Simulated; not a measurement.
**ZrH4 (singlet): one geometry, many settings at a displaced geometry (v1)**

What do other methods and options give for ZrH4 (singlet) at this geometry, and how long do they take?

Computed with an electronic-structure code, Gaussian basis. Level: the settings change from run to run.

20 further runs of the same task are left out: 11 for a known fault of the program, 3 that didn't finish, 6 set aside as unsound or not needed. Runs told in other sessions of the task aren't counted.

## 1. The geometry

The geometry is a PBE0/def2-TZVP stationary point (not a proven minimum) with its atoms shifted at random (size 0.040 Å). No spin-orbit coupling is included. Elements past krypton take def2 core potentials.

5 atoms, charge 0, spin multiplicity 1.

Atoms are counted from 1 here; the program's logs count them from 0.

Bond lengths: Zr1–H2 1.828 Å, Zr1–H3 1.761 Å, Zr1–H4 1.879 Å, Zr1–H5 1.837 Å. Angles: H2–Zr1–H3 109.8°, H2–Zr1–H4 111.2°, H2–Zr1–H5 112.6°, H3–Zr1–H4 108.1°, H3–Zr1–H5 108.9°, H4–Zr1–H5 106.1°.

## 2. NEVPT2(4,2)/def2-mTZVP

in.yaml reads:

```yaml
crystal:
  periodic: [false, false, false]
  atoms:
    - {symbol: Zr, position_ang: [0.001136, -0.000041, 0.001739]}
    - {symbol: H, position_ang: [1.063287, 1.050120, 1.054928]}
    - {symbol: H, position_ang: [-1.018511, -1.018985, 1.012712]}
    - {symbol: H, position_ang: [-1.116817, 1.043092, -1.090759]}
    - {symbol: H, position_ang: [0.969207, -1.070482, -1.134261]}
basis:
  gaussian: {orbitals: def2-mTZVP}
hamiltonian: {pseudopotentials: {relativity: none}}
correlation: {method: sc_nevpt2, electrons: outside_noble_gas, active_space: {window: {electrons: 4, orbitals: 2}}}
accuracy: high
```

Started as:

```console
$ dft run in.yaml --threads 1 --pin off --events-out ev --progress --plain --max-ram 2393MiB
```

Output:

```text
Functional definition: HF
  name "HF"
  cite "Fock, Z. Phys. 61, 126 (1930) doi:10.1007/BF01340294"
  parent pbe
  exchange = exact_x
  correlation = 0
1043 factors; integrals over basis functions are off by at most 3.1e-9 eV
mean field evaluation 1: about -1325.2373 eV, gradient 1.7e1 eV
mean field evaluation 2: about -1325.2413 eV, gradient 1.7e1 eV
mean field evaluation 4: about -1326.5701 eV, gradient 1.3e0 eV
mean field evaluation 8: about -1326.5807 eV, gradient 9.4e-4 eV
mean field -1326.58074594 eV, -48.7509432245 hartree, gradient 5.2e-8 eV, S^2 0.000000; 0 other end points of the search recorded, 0 dependent functions left out
reference -1326.58074594 eV, -48.7509432245 hartree; 8, 8 occupied and 37, 37 virtual orbitals, 1043 factors
state -1326.58074594 eV, -48.7509432245 hartree
state -1326.58074594 eV, -48.7509432245 hartree; corrected -1328.44431594 eV, -48.8194281587 hartree
WARN: 2 active orbitals are nearly empty or full. The corrections depend on them more than the energy does, and are more stable in an active space without them
Total energy: -1328.44431594 eV, -48.8194281587 hartree
```

Run time: 1.9 s. Hardware: 1 thread of Arm Neoverse V1, shared host.

From the report: 1 determinant; active occupations 2.00, 2.00. The report marks this result as in doubt.

## 3. BCCD(T) on RHF/def2-SVP

Edit in.yaml of step 2 so:

```diff
@@ -9,5 +9,5 @@
 basis:
-  gaussian: {orbitals: def2-mTZVP}
-hamiltonian: {pseudopotentials: {relativity: none}}
-correlation: {method: sc_nevpt2, electrons: outside_noble_gas, active_space: {window: {electrons: 4, orbitals: 2}}}
+  gaussian: {orbitals: def2-SVP}
+magnetization: {spin_polarized: false}
+correlation: {method: bccd_t, electrons: valence}
 accuracy: high
```

Launched as before.

Output (excerpt; [...] marks lines left out):

```text
Functional definition: HF
  name "HF"
  cite "Fock, Z. Phys. 61, 126 (1930) doi:10.1007/BF01340294"
  parent pbe
[...]
1143 factors; integrals over basis functions are off by at most 2.8e-9 eV
[...]
mean field -1326.82738214 eV, -48.7600069378 hartree, gradient 1.7e-8 eV, S^2 0.000000; 0 other end points of the search recorded, 0 dependent functions left out
reference -1326.82738214 eV, -48.7600069378 hartree; 8, 8 occupied and 43, 43 virtual orbitals, 1143 factors
second order -6.67194952 eV of doubles, -0.00000000 eV of singles
cycle   1  -7.22174761 eV  change   -5.5e-1 eV  update   7.9e-2
[...]
cycle  22  -7.50096997 eV  change  -3.5e-10 eV  update   1.8e-9
perturbative correction -0.21274176 eV, -0.0078181154 hartree
Total energy: -1334.54109387 eV, -49.0434806154 hartree
```

Wall time 3.8 s (1 thread of Arm Neoverse V1, shared host).

From the report: correlation -7.7137 eV; largest double amplitude 0.02.

## 4. BCCD on RHF/def2-SVP

Edit in.yaml of step 3 so:

```diff
@@ -11,3 +11,4 @@
 magnetization: {spin_polarized: false}
-correlation: {method: bccd_t, electrons: valence}
-accuracy: high
+correlation: {method: bccd, electrons: outside_noble_gas}
+scf: {lower_state_search: off}
+output: {forces: true}
```

The command is unchanged.

Output (excerpt; [...] marks lines left out):

```text
Functional definition: HF
  name "HF"
  cite "Fock, Z. Phys. 61, 126 (1930) doi:10.1007/BF01340294"
  parent pbe
[...]
542 factors; integrals over basis functions are off by at most 6.6e-4 eV
[...]
mean field -1326.82736876 eV, -48.7600064460 hartree, gradient 2.9e-6 eV, S^2 0.000000; 0 other end points of the search recorded, 0 dependent functions left out
4 core orbitals not correlated: weight in the atoms' cores, before any rotation towards them, 0.998 or more for the frozen orbitals, at most 0.001 for the correlated occupied ones
reference -1326.82736876 eV, -48.7600064460 hartree; 4, 4 occupied and 43, 43 virtual orbitals, 542 factors
second order -2.96458444 eV of doubles, -0.00000000 eV of singles
cycle   1  -3.52191242 eV  change   -5.6e-1 eV  update   6.9e-2
[...]
cycle  10  -3.76015307 eV  change   -2.1e-6 eV  update   3.9e-6
[...]
Total energy: -1330.58752182 eV, -48.8981895224 hartree
Atom 0 at     0.001136    -0.000041     0.001739 Å, force     0.109858     0.734705    -1.047324 eV/Å
Atom 1 at     1.063287     1.050120     1.054928 Å, force     0.258266     0.215352     0.216506 eV/Å
Atom 2 at    -1.018511    -1.018985     1.012712 Å, force    -0.701434    -0.727073     0.746409 eV/Å
Atom 3 at    -1.116817     1.043092    -1.090759 Å, force     0.125638    -0.067338     0.173011 eV/Å
Atom 4 at     0.969207    -1.070482    -1.134261 Å, force     0.207672    -0.155646    -0.088602 eV/Å
Dipole moment:     0.031715    -0.025056     0.083985 e Å
Checks for a lower state left out: starts, cluster_reference, orbital_swaps, neighbouring_geometries, increment
```

Run time: 1.6 s. Hardware: 1 thread of Arm Neoverse V1, shared host.

From the report: correlation -3.7602 eV; largest double amplitude 0.02.

## 5. CCSD/def2-SVP

Edit in.yaml of step 4 so:

```diff
@@ -11,4 +11,5 @@
 magnetization: {spin_polarized: false}
-correlation: {method: bccd, electrons: outside_noble_gas}
-scf: {lower_state_search: off}
+hamiltonian: {xc: {name: B3LYP}}
+correlation: {method: ccsd, electrons: valence}
+accuracy: high
 output: {forces: true}
```

Same command.

Output (excerpt; [...] marks lines left out):

```text
Functional definition: B3LYP
  name "B3LYP"
  cite "Stephens, Devlin, Chabalowski & Frisch, J. Phys. Chem. 98, 11623 (1994) doi:10.1021/j100096a001"
  cite "Becke, Phys. Rev. A 38, 3098 (1988) doi:10.1103/PhysRevA.38.3098"
  cite "Lee, Yang & Parr, Phys. Rev. B 37, 785 (1988) doi:10.1103/PhysRevB.37.785"
  cite "Vosko, Wilk & Nusair, Can. J. Phys. 58, 1200 (1980) doi:10.1139/p80-159"
[...]
1143 factors; integrals over basis functions are off by at most 2.8e-9 eV
[...]
mean field -1343.34461783 eV, -49.3670041537 hartree, gradient 5.9e-8 eV, S^2 0.000000; 0 other end points of the search recorded, 0 dependent functions left out
reference -1326.34863051 eV, -48.7424131399 hartree; 8, 8 occupied and 43, 43 virtual orbitals, 1143 factors
second order -7.16752514 eV of doubles, -0.40502266 eV of singles
cycle   1  -7.67846918 eV  change   -1.4e-1 eV  update   8.4e-2
[...]
cycle  22  -7.97147414 eV  change   1.0e-10 eV  update   1.5e-9
[...]
Total energy: -1334.32010465 eV, -49.0353594113 hartree
Atom 0 at     0.001136    -0.000041     0.001739 Å, force     0.081452     0.689998    -1.020392 eV/Å
Atom 1 at     1.063287     1.050120     1.054928 Å, force     0.101942     0.060198     0.059501 eV/Å
Atom 2 at    -1.018511    -1.018985     1.012712 Å, force    -0.522368    -0.548320     0.568338 eV/Å
Atom 3 at    -1.116817     1.043092    -1.090759 Å, force     0.269478    -0.200585     0.315338 eV/Å
Atom 4 at     0.969207    -1.070482    -1.134261 Å, force     0.069497    -0.001290     0.077215 eV/Å
Dipole moment:     0.030337    -0.024086     0.080472 e Å
```

Run time: 15 s. Hardware: 1 thread of Arm Neoverse V1, shared host.

From the report: correlation -7.9715 eV; T1 0.017; largest double amplitude 0.03. The orbitals are Kohn-Sham ones, so correlation energy and T1 don't compare with those on Hartree-Fock orbitals.

## 6. CCSDT(Q)/B on RHF/def2-SVP

Edit in.yaml of step 5 so:

```diff
@@ -11,5 +11,3 @@
 magnetization: {spin_polarized: false}
-hamiltonian: {xc: {name: B3LYP}}
-correlation: {method: ccsd, electrons: valence}
+correlation: {method: ccsdt_q_b, electrons: outside_noble_gas}
 accuracy: high
-output: {forces: true}
```

The command is unchanged.

Output (excerpt; [...] marks lines left out):

```text
Functional definition: HF
  name "HF"
  cite "Fock, Z. Phys. 61, 126 (1930) doi:10.1007/BF01340294"
  parent pbe
[...]
1143 factors; integrals over basis functions are off by at most 2.8e-9 eV
[...]
mean field -1326.82738214 eV, -48.7600069378 hartree, gradient 1.7e-8 eV, S^2 0.000000; 0 other end points of the search recorded, 0 dependent functions left out
4 core orbitals not correlated: weight in the atoms' cores, before any rotation towards them, 0.998 or more for the frozen orbitals, at most 0.001 for the correlated occupied ones
reference -1326.82738214 eV, -48.7600069378 hartree; 4, 4 occupied and 43, 43 virtual orbitals, 1143 factors
second order -2.96459628 eV of doubles, -0.00000000 eV of singles
cycle   1  -3.51084923 eV  change   -5.5e-1 eV  update   7.3e-2
[...]
cycle  22  -3.85861644 eV  change  -3.4e-10 eV  update  7.8e-10
perturbative correction 0.00081885 eV, 0.0000300923 hartree
Total energy: -1330.68517972 eV, -48.9017783841 hartree
```

It took 23 s on 1 thread of Arm Neoverse V1, shared host; peak memory 0.54 GiB.

From the report: correlation -3.8578 eV; T1 0.020; largest double amplitude 0.02.

## 7. All runs side by side

Where basis and cores are those of an earlier RCCSDT(Q)/def2-SVP run (-1330.6858 eV), and the records show the same count of frozen orbitals and kind of state, the miss against it is given; a blank cell means that this couldn't be shown. † marks a result that the program doubts.

```
                            level         correlated  functions  energy (eV)  from RCCSDT(Q) (meV)   time
         NEVPT2(4,2)/def2-mTZVP †  outside noble gas         45   -1328.4443                        1.9 s
          BCCD(T) on RHF/def2-SVP            valence         51   -1334.5411                        3.8 s
             BCCD on RHF/def2-SVP  outside noble gas         51   -1330.5875                  98.3  1.6 s
CCSD/def2-SVP (on B3LYP orbitals)            valence         51   -1334.3201                         15 s
       CCSDT(Q)/B on RHF/def2-SVP  outside noble gas         51   -1330.6852                   0.6   23 s
```

## 8. What came out

```
quantity                             value
    runs                                 5
quickest       BCCD on RHF/def2-SVP, 1.6 s
 slowest  CCSDT(Q)/B on RHF/def2-SVP, 23 s
```

Total energies in different bases, with other cores or another treatment of relativity can't be set against each other. CCSDT(Q)/B on RHF/def2-SVP took 14 times as long as BCCD on RHF/def2-SVP; the jobs differ in more than the method. Among the correlated runs with a miss given, it spans +1 to +98 meV.
